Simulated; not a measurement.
# BSiGeH (triplet): one geometry, many settings at a displaced geometry (v1)

Aim: run BSiGeH (triplet) at one geometry under a spread of methods and options, and see what each costs and gives.

The runs use an electronic-structure code, Gaussian basis; the settings change from run to run.

21 further runs of the same task are left out: 9 that didn't finish, 12 set aside as unsound or not needed.

### 1 The system

The geometry is a PBE0/def2-TZVP stationary point (not a proven minimum) with its atoms shifted at random (size 0.040 Å). No spin-orbit coupling is included. The filled d shell of Ge may be among the frozen orbitals whatever the setting's name suggests; the logs give the count.

4 atoms, charge 0, spin multiplicity 3.

Atoms are counted from 1 here; the program's logs count them from 0.

Bond lengths: B1–Si2 1.924 Å, B1–Ge3 2.022 Å, Si2–Ge3 2.576 Å, Si2–H4 1.646 Å, Ge3–H4 1.838 Å. Angles: Si2–B1–Ge3 81.5°, B1–Si2–Ge3 50.9°, B1–Si2–H4 96.1°, Ge3–Si2–H4 45.3°, B1–Ge3–Si2 47.6°, B1–Ge3–H4 87.1°, Si2–Ge3–H4 39.5°, Si2–H4–Ge3 95.2°.

### 2 HF/cc-pVDZ

in.yaml

```yaml
crystal:
  periodic: [false, false, false]
  atoms:
    - {symbol: B, position_ang: [-0.029714, 1.308461, 0.686526]}
    - {symbol: Si, position_ang: [-0.030547, -0.280448, 1.772366]}
    - {symbol: Ge, position_ang: [0.017417, -0.067604, -0.794661]}
    - {symbol: H, position_ang: [-0.085360, -1.347776, 0.520205]}
basis:
  gaussian: {orbitals: cc-pVDZ}
magnetization: {spin_polarized: false, initial_magnetization: 2}
hamiltonian: {xc: hf}
accuracy: high
output: {orbitals: {seedname: orbitals}}
```

Command:

```console
> dft run in.yaml --threads 1 --pin off --events-out ev --progress --plain --max-ram 2393MiB
```

The log of the run:

```text
Functional definition: HF
  name "HF"
  cite "Fock, Z. Phys. 61, 126 (1930) doi:10.1007/BF01340294"
  parent pbe
  exchange = exact_x
  correlation = 0
1399 factors; integrals over basis functions are off by at most 4.4e-9 eV
mean field evaluation 1: about -65016.8166 eV, gradient 9.4e0 eV
mean field evaluation 2: about -65016.8612 eV, gradient 9.4e0 eV
mean field evaluation 4: about -65018.0598 eV, gradient 3.1e0 eV
mean field evaluation 8: about -65018.2016 eV, gradient 3.1e-1 eV
mean field evaluation 16: about -65018.2050 eV, gradient 6.5e-7 eV
mean field evaluation 32: about -65018.1454 eV, gradient 4.4e-1 eV
mean field evaluation 64: about -65018.1450 eV, gradient 4.4e-1 eV
mean field evaluation 96: about -65016.9949 eV, gradient 3.1e0 eV
mean field evaluation 128: about -65017.8524 eV, gradient 1.1e0 eV
mean field -65018.20499783 eV, -2389.3749627480 hartree, gradient 3.0e-8 eV, S^2 2.000000; 3 other end points of the search recorded, 0 dependent functions left out
reference -65018.20499783 eV, -2389.3749627480 hartree; 27, 25 occupied and 37, 39 virtual orbitals, 1399 factors
Total energy: -65018.20499783 eV, -2389.3749627480 hartree
```

It took 4.6 s on 1 thread of Arm Neoverse V2, shared host.

### 3 BCCD on UHF/6-31G

in.yaml: that of step 2 with these lines changed.

```diff
@@ -8,6 +8,5 @@
 basis:
-  gaussian: {orbitals: cc-pVDZ}
-magnetization: {spin_polarized: false, initial_magnetization: 2}
-hamiltonian: {xc: hf}
-accuracy: high
-output: {orbitals: {seedname: orbitals}}
+  gaussian: {orbitals: 6-31G}
+magnetization: {spin_polarized: true, initial_magnetization: 2}
+correlation: {method: bccd, electrons: outside_noble_gas}
+output: {forces: true}
```

Same command.

The log of the run, shortened:

```text
Functional definition: HF
  name "HF"
  cite "Fock, Z. Phys. 61, 126 (1930) doi:10.1007/BF01340294"
  parent pbe
[...]
548 factors; integrals over basis functions are off by at most 3.2e-4 eV
[...]
mean field -65008.18760557 eV, -2389.0068303724 hartree, gradient 3.1e-6 eV, S^2 2.126658; 15 other end points of the search recorded, 0 dependent functions left out
determinant -65008.18760557 eV, -2389.0068303724 hartree, with singles and doubles -65012.84901937 eV, -2389.1781341701 hartree
determinant -65007.52035210 eV, -2388.9823092598 hartree, with singles and doubles -65011.75287238 eV, -2389.1378515110 hartree
determinant -65006.63700517 eV, -2388.9498468587 hartree, with singles and doubles -65011.40565512 eV, -2389.1250915121 hartree
determinant -65005.90379749 eV, -2388.9229019736 hartree, with singles and doubles -65009.96873334 eV, -2389.0722856108 hartree
[...]
reference -65008.18760557 eV, -2389.0068303724 hartree; 7, 5 occupied and 26, 28 virtual orbitals, 548 factors
second order -3.97119582 eV of doubles, -0.00000000 eV of singles
cycle   1  -4.63175432 eV  change    3.0e-2 eV  update   1.3e-2
[...]
cycle  22  -4.63608301 eV  change   -4.5e-8 eV  update   7.7e-8
WARN: the results are in doubt because among natural orbitals full CI differs from the method by -0.093 eV
[...]
Total energy: -65012.82368858 eV, -2389.1772032806 hartree
Atom 0 at    -0.029714     1.308461     0.686526 Å, force     0.011257     1.017173    -0.080338 eV/Å
Atom 1 at    -0.030547    -0.280448     1.772366 Å, force    -0.036357    -0.556086     1.618274 eV/Å
Atom 2 at     0.017417    -0.067604    -0.794661 Å, force     0.004920    -0.279488    -1.307228 eV/Å
Atom 3 at    -0.085360    -1.347776     0.520205 Å, force     0.020180    -0.181599    -0.230709 eV/Å
Dipole moment:     0.007781    -0.206538    -0.132643 e Å
In doubt: among natural orbitals full CI differs from the method by -0.093 eV
```

It took 18 s on 1 thread of Arm Neoverse V2, shared host.

From the report: ⟨S²⟩ of the determinant 2.127 (pure triplet: 2.00); correlation -4.6361 eV; largest double amplitude 0.10. The program marks this result as in doubt; its last lines say why.

### 4 CCSD/def2-SVP

in.yaml: that of step 3 with these lines changed.

```diff
@@ -8,5 +8,7 @@
 basis:
-  gaussian: {orbitals: 6-31G}
+  gaussian: {orbitals: def2-SVP}
 magnetization: {spin_polarized: true, initial_magnetization: 2}
-correlation: {method: bccd, electrons: outside_noble_gas}
+hamiltonian: {xc: {name: B3LYP}}
+correlation: {method: ccsd, electrons: outside_noble_gas, diis_vectors: 12}
+scf: {lower_state_search: full}
 output: {forces: true}
```

The command is unchanged.

The log of the run, shortened:

```text
Functional definition: B3LYP
  name "B3LYP"
  cite "Stephens, Devlin, Chabalowski & Frisch, J. Phys. Chem. 98, 11623 (1994) doi:10.1021/j100096a001"
  cite "Becke, Phys. Rev. A 38, 3098 (1988) doi:10.1103/PhysRevA.38.3098"
  cite "Lee, Yang & Parr, Phys. Rev. B 37, 785 (1988) doi:10.1103/PhysRevB.37.785"
  cite "Vosko, Wilk & Nusair, Can. J. Phys. 58, 1200 (1980) doi:10.1139/p80-159"
[...]
679 factors; integrals over basis functions are off by at most 1.1e-3 eV
[...]
mean field -65075.57366487 eV, -2391.4832223758 hartree, gradient 3.7e-6 eV, S^2 2.014094; 10 other end points of the search recorded, 0 dependent functions left out
20 core orbitals not correlated: weight in the atoms' cores, before any rotation towards them, 0.999 or more for the frozen orbitals, at most 0.000 for the correlated occupied ones
reference -65008.21211291 eV, -2389.0077310007 hartree; 7, 5 occupied and 42, 44 virtual orbitals, 679 factors
second order -6.90791250 eV of doubles, -0.30955745 eV of singles
cycle   1  -7.18710878 eV  change    2.3e-2 eV  update   1.0e-1
[...]
cycle  20  -7.55223235 eV  change    3.3e-7 eV  update   3.2e-7
[...]
Total energy: -65015.76434526 eV, -2389.2852704205 hartree
Atom 0 at    -0.029714     1.308461     0.686526 Å, force     0.017433     0.226108    -0.034797 eV/Å
Atom 1 at    -0.030547    -0.280448     1.772366 Å, force    -0.029766    -0.289573    -0.147160 eV/Å
Atom 2 at     0.017417    -0.067604    -0.794661 Å, force    -0.038509    -0.306207     0.255540 eV/Å
Atom 3 at    -0.085360    -1.347776     0.520205 Å, force     0.050842     0.369673    -0.073583 eV/Å
Dipole moment:     0.008422    -0.222509    -0.112132 e Å
```

It took 34 s on 1 thread of Arm Neoverse V2, shared host.

From the report: ⟨S²⟩ of the determinant 2.014 (pure triplet: 2.00); correlation -7.5522 eV; T1 0.016; largest double amplitude 0.09. The orbitals are Kohn-Sham ones, so correlation energy and T1 don't compare with those on Hartree-Fock orbitals.

### 5 CCSD(T) on ROHF/cc-pVDZ

in.yaml

```yaml
crystal:
  periodic: [false, false, false]
  atoms:
    - {symbol: B, position_ang: [-0.029714, 1.308461, 0.686526]}
    - {symbol: Si, position_ang: [-0.030547, -0.280448, 1.772366]}
    - {symbol: Ge, position_ang: [0.017417, -0.067604, -0.794661]}
    - {symbol: H, position_ang: [-0.085360, -1.347776, 0.520205]}
basis:
  gaussian: {orbitals: cc-pVDZ}
magnetization: {spin_polarized: false, initial_magnetization: 2}
correlation: {method: ccsd_t, electrons: valence, diis_vectors: 12}
```

Same command.

The log of the run, shortened:

```text
Functional definition: HF
  name "HF"
  cite "Fock, Z. Phys. 61, 126 (1930) doi:10.1007/BF01340294"
  parent pbe
[...]
690 factors; integrals over basis functions are off by at most 1.3e-3 eV
[...]
mean field -65018.20488275 eV, -2389.3749585189 hartree, gradient 2.8e-6 eV, S^2 2.000000; 11 other end points of the search recorded, 0 dependent functions left out
[...]
determinant -65018.20488275 eV, -2389.3749585189 hartree, with singles and doubles -65026.04371365 eV, -2389.6630302413 hartree
determinant -65017.73214305 eV, -2389.3575856554 hartree, with singles and doubles -65025.15597643 eV, -2389.6304065000 hartree
determinant -65015.13913461 eV, -2389.2622943529 hartree, with singles and doubles -65023.20139493 eV, -2389.5585769549 hartree
determinant -65014.83097799 eV, -2389.2509698061 hartree, with singles and doubles -65022.63835802 eV, -2389.5378857299 hartree
15 core orbitals not correlated: weight in the atoms' cores, before any rotation towards them, 1.000 or more for the frozen orbitals, at most 0.000 for the correlated occupied ones
reference -65018.20488275 eV, -2389.3749585189 hartree; 12, 10 occupied and 37, 39 virtual orbitals, 690 factors
second order -6.95633947 eV of doubles, -0.10009368 eV of singles
cycle   1  -7.83835780 eV  change    4.7e-4 eV  update   1.8e-3
[...]
cycle   8  -7.83908366 eV  change    5.6e-6 eV  update   1.9e-5
perturbative correction -0.50364184 eV, -0.0185084963 hartree
Total energy: -65026.54760824 eV, -2389.6815480260 hartree
```

Wall time 22 s (1 thread of Arm Neoverse V2, shared host).

From the report: correlation -8.3427 eV; T1 0.026; largest double amplitude 0.09.

### 6 All runs side by side

Where basis and cores are those of an earlier UCCSDT(Q)/cc-pVDZ run (-65026.1145 eV), and the state is the same kind, the miss against it is given. † marks a result that the program doubts.

| level | correlated | functions | energy (eV) | from UCCSDT(Q) (meV) | time |
| --- | --- | --- | --- | --- | --- |
| HF/cc-pVDZ |  | 64 | -65018.2050 | 7909.5 | 4.6 s |
| BCCD on UHF/6-31G † | outside noble gas | 53 | -65012.8237 |  | 18 s |
| CCSD/def2-SVP (on B3LYP orbitals) | outside noble gas | 69 | -65015.7643 |  | 34 s |
| CCSD(T) on ROHF/cc-pVDZ | valence | 64 | -65026.5476 |  | 22 s |

### 7 Summary of results

| quantity | value |
| --- | --- |
| runs | 4 |
| quickest | HF/cc-pVDZ, 4.6 s |
| slowest | CCSD/def2-SVP (on B3LYP orbitals), 34 s |

In words: Total energies in different bases, with other cores or another treatment of relativity can't be set against each other. CCSD/def2-SVP (on B3LYP orbitals) took 7 times as long as HF/cc-pVDZ; the jobs differ in more than the method. Hartree-Fock, CASSCF and CASCI lack dynamic correlation by design.
